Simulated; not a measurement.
**Molecular dynamics of Al6H17, charge -1**

Input:

```yaml
accuracy: low
crystal:
  lattice:
    - [5.43291, 0.0, 0.0]
    - [0.0, 7.413787, 0.0]
    - [0.0, 0.0, 5.805151]
  atoms:
    - { symbol: Al, position: [0.7122223, 0.9143389, 0.0] }
    - { symbol: Al, position: [0.2877777, 0.0856611, 0.0] }
    - { symbol: Al, position: [0.2122223, 0.5856611, 0.5] }
    - { symbol: Al, position: [0.5, 0.0, 0.5] }
    - { symbol: Al, position: [0.7877777, 0.4143389, 0.5] }
    - { symbol: Al, position: [0.0, 0.5, 0.0] }
    - { symbol: H, position: [0.2972226, 0.0840336, 0.2983516] }
    - { symbol: H, position: [0.5981936, 0.1379122, 0.0] }
    - { symbol: H, position: [0.3256605, 0.8008995, 0.5] }
    - { symbol: H, position: [0.7027774, 0.9159664, 0.2983516] }
    - { symbol: H, position: [0.1743395, 0.3008995, 0.0] }
    - { symbol: H, position: [0.0981936, 0.3620878, 0.5] }
    - { symbol: H, position: [0.2027774, 0.5840336, 0.2016484] }
    - { symbol: H, position: [0.9018064, 0.6379122, 0.5] }
    - { symbol: H, position: [0.6743395, 0.1991005, 0.5] }
    - { symbol: H, position: [0.0, 0.0, 0.0] }
    - { symbol: H, position: [0.4018064, 0.8620878, 0.0] }
    - { symbol: H, position: [0.8256605, 0.6991005, 0.0] }
    - { symbol: H, position: [0.7972226, 0.4159664, 0.2016484] }
    - { symbol: H, position: [0.2027774, 0.5840336, 0.7983516] }
    - { symbol: H, position: [0.7027774, 0.9159664, 0.7016484] }
    - { symbol: H, position: [0.7972226, 0.4159664, 0.7983516] }
    - { symbol: H, position: [0.5, 0.5, 0.5] }
total_charge: -1
basis:
  ecutwfc: 500.0
kpoints:
  mp_grid: { grid: [2, 1, 2] }
hamiltonian:
  xc: r2scan
scf:
  occupations: { method: fermi_dirac, width: 0.05 }
  lower_state_search: "off"
md:
  timestep: 0.5
  n_steps: 270
  ensemble: nvt_langevin
  temperature: 1200.0
  initial_velocities: maxwell_boltzmann
  seed: 925762
  friction: 0.05
```

Command:

```bash
$ dft run input.yaml --threads 1 --pin off --max-ram 3072MiB --backend cpu --events-out ev --progress --plain --runs-dir out
```

It starts from an unrelaxed structure (largest force component 1.48 eV/Å).

Output, in part (step lines):

```
md step     0: t =     0.00 fs  T =  1147.8 K  F+E_penalty+E_count = -3510.08617274 eV  E_kin = 3.412464 eV  (8 SCF iters)
md step     1: t =     0.50 fs  T =  1220.1 K  F+E_penalty+E_count = -3510.04989441 eV  E_kin = 3.627456 eV  (6 SCF iters)
md step     2: t =     1.00 fs  T =  1217.7 K  F+E_penalty+E_count = -3509.95775104 eV  E_kin = 3.620241 eV  (6 SCF iters)
md step     3: t =     1.50 fs  T =  1239.1 K  F+E_penalty+E_count = -3509.81253200 eV  E_kin = 3.683884 eV  (6 SCF iters)
md step     4: t =     2.00 fs  T =  1153.7 K  F+E_penalty+E_count = -3509.61201836 eV  E_kin = 3.429964 eV  (6 SCF iters)
md step     5: t =     2.50 fs  T =  1021.6 K  F+E_penalty+E_count = -3509.37510906 eV  E_kin = 3.037064 eV  (5 SCF iters)
md step     6: t =     3.00 fs  T =  1037.3 K  F+E_penalty+E_count = -3509.11977302 eV  E_kin = 3.083850 eV  (5 SCF iters)
md step     7: t =     3.50 fs  T =   926.6 K  F+E_penalty+E_count = -3508.85184795 eV  E_kin = 2.754895 eV  (5 SCF iters)
[... lines left out ...]
md step   270: t =   135.00 fs  T =  1097.8 K  F+E_penalty+E_count = -3506.20428683 eV  E_kin = 3.263593 eV  (6 SCF iters)
```

The steps, from the saved trajectory:

```json
{"time (fs)": "0.0", "T (K)": "1148", "potential energy less start (eV)": "0.000"}
{"time (fs)": "4.5", "T (K)": "745", "potential energy less start (eV)": "1.714"}
{"time (fs)": "9.0", "T (K)": "756", "potential energy less start (eV)": "2.173"}
{"time (fs)": "13.5", "T (K)": "903", "potential energy less start (eV)": "1.820"}
{"time (fs)": "18.0", "T (K)": "807", "potential energy less start (eV)": "1.986"}
{"time (fs)": "22.5", "T (K)": "955", "potential energy less start (eV)": "2.271"}
{"time (fs)": "27.0", "T (K)": "1006", "potential energy less start (eV)": "2.656"}
{"time (fs)": "31.5", "T (K)": "1093", "potential energy less start (eV)": "2.551"}
{"time (fs)": "36.0", "T (K)": "1151", "potential energy less start (eV)": "2.982"}
{"time (fs)": "40.5", "T (K)": "1173", "potential energy less start (eV)": "2.675"}
{"time (fs)": "45.0", "T (K)": "1080", "potential energy less start (eV)": "3.287"}
{"time (fs)": "49.5", "T (K)": "1063", "potential energy less start (eV)": "3.976"}
{"time (fs)": "54.0", "T (K)": "1330", "potential energy less start (eV)": "3.925"}
{"time (fs)": "58.5", "T (K)": "1702", "potential energy less start (eV)": "3.200"}
{"time (fs)": "63.0", "T (K)": "1556", "potential energy less start (eV)": "3.138"}
{"time (fs)": "67.5", "T (K)": "1262", "potential energy less start (eV)": "3.377"}
{"time (fs)": "72.0", "T (K)": "1180", "potential energy less start (eV)": "3.346"}
{"time (fs)": "76.5", "T (K)": "1282", "potential energy less start (eV)": "3.055"}
{"time (fs)": "81.0", "T (K)": "1392", "potential energy less start (eV)": "3.643"}
{"time (fs)": "85.5", "T (K)": "1459", "potential energy less start (eV)": "3.314"}
{"time (fs)": "90.0", "T (K)": "1220", "potential energy less start (eV)": "3.917"}
{"time (fs)": "94.5", "T (K)": "1507", "potential energy less start (eV)": "2.318"}
{"time (fs)": "99.0", "T (K)": "1193", "potential energy less start (eV)": "2.910"}
{"time (fs)": "103.5", "T (K)": "1224", "potential energy less start (eV)": "2.256"}
{"time (fs)": "108.0", "T (K)": "1339", "potential energy less start (eV)": "1.882"}
{"time (fs)": "112.5", "T (K)": "1155", "potential energy less start (eV)": "2.113"}
{"time (fs)": "117.0", "T (K)": "1225", "potential energy less start (eV)": "1.908"}
{"time (fs)": "121.5", "T (K)": "1113", "potential energy less start (eV)": "2.181"}
{"time (fs)": "126.0", "T (K)": "873", "potential energy less start (eV)": "3.352"}
{"time (fs)": "130.5", "T (K)": "1026", "potential energy less start (eV)": "3.147"}
{"time (fs)": "135.0", "T (K)": "1098", "potential energy less start (eV)": "3.882"}
```

All steps were run. A run of 0.14 ps of so small a system gives no equilibrium averages. Limits of this set-up: coarse k mesh, low accuracy level, charged cell in a uniform background, uncorrected.

Mean squared displacements from the first frame to the last, about the centre of mass: Al 0.11 Å², H 0.29 Å².

Last frame:

```xyz
23
Lattice="5.4329 0.0000 0.0000 0.0000 7.4138 0.0000 0.0000 0.0000 5.8052" Properties=species:S:1:pos:R:3
Al 4.024 6.753 0.100
Al 1.511 0.275 -0.362
Al 1.421 4.078 3.348
Al 2.425 -0.013 2.963
Al 4.326 3.096 3.096
Al 0.153 3.735 0.169
H 1.442 1.010 1.879
H 2.962 0.664 0.317
H 1.979 5.665 2.760
H 3.779 7.318 1.865
H 0.803 2.279 -0.105
H 0.520 2.885 3.660
H 0.903 4.411 1.659
H 5.102 4.732 3.098
H 4.447 1.444 3.674
H -0.220 0.341 0.332
H 1.944 6.031 0.206
H 4.855 5.100 0.900
H 4.602 3.193 1.584
H 1.137 4.575 5.037
H 4.100 6.712 4.371
H 4.249 3.219 4.896
H 2.843 3.163 2.690
```

Run time: 13 min on 1 thread of AMD EPYC 9R45 96-Core Processor (Zen 5) (shared host), peak memory 0.76 GiB.
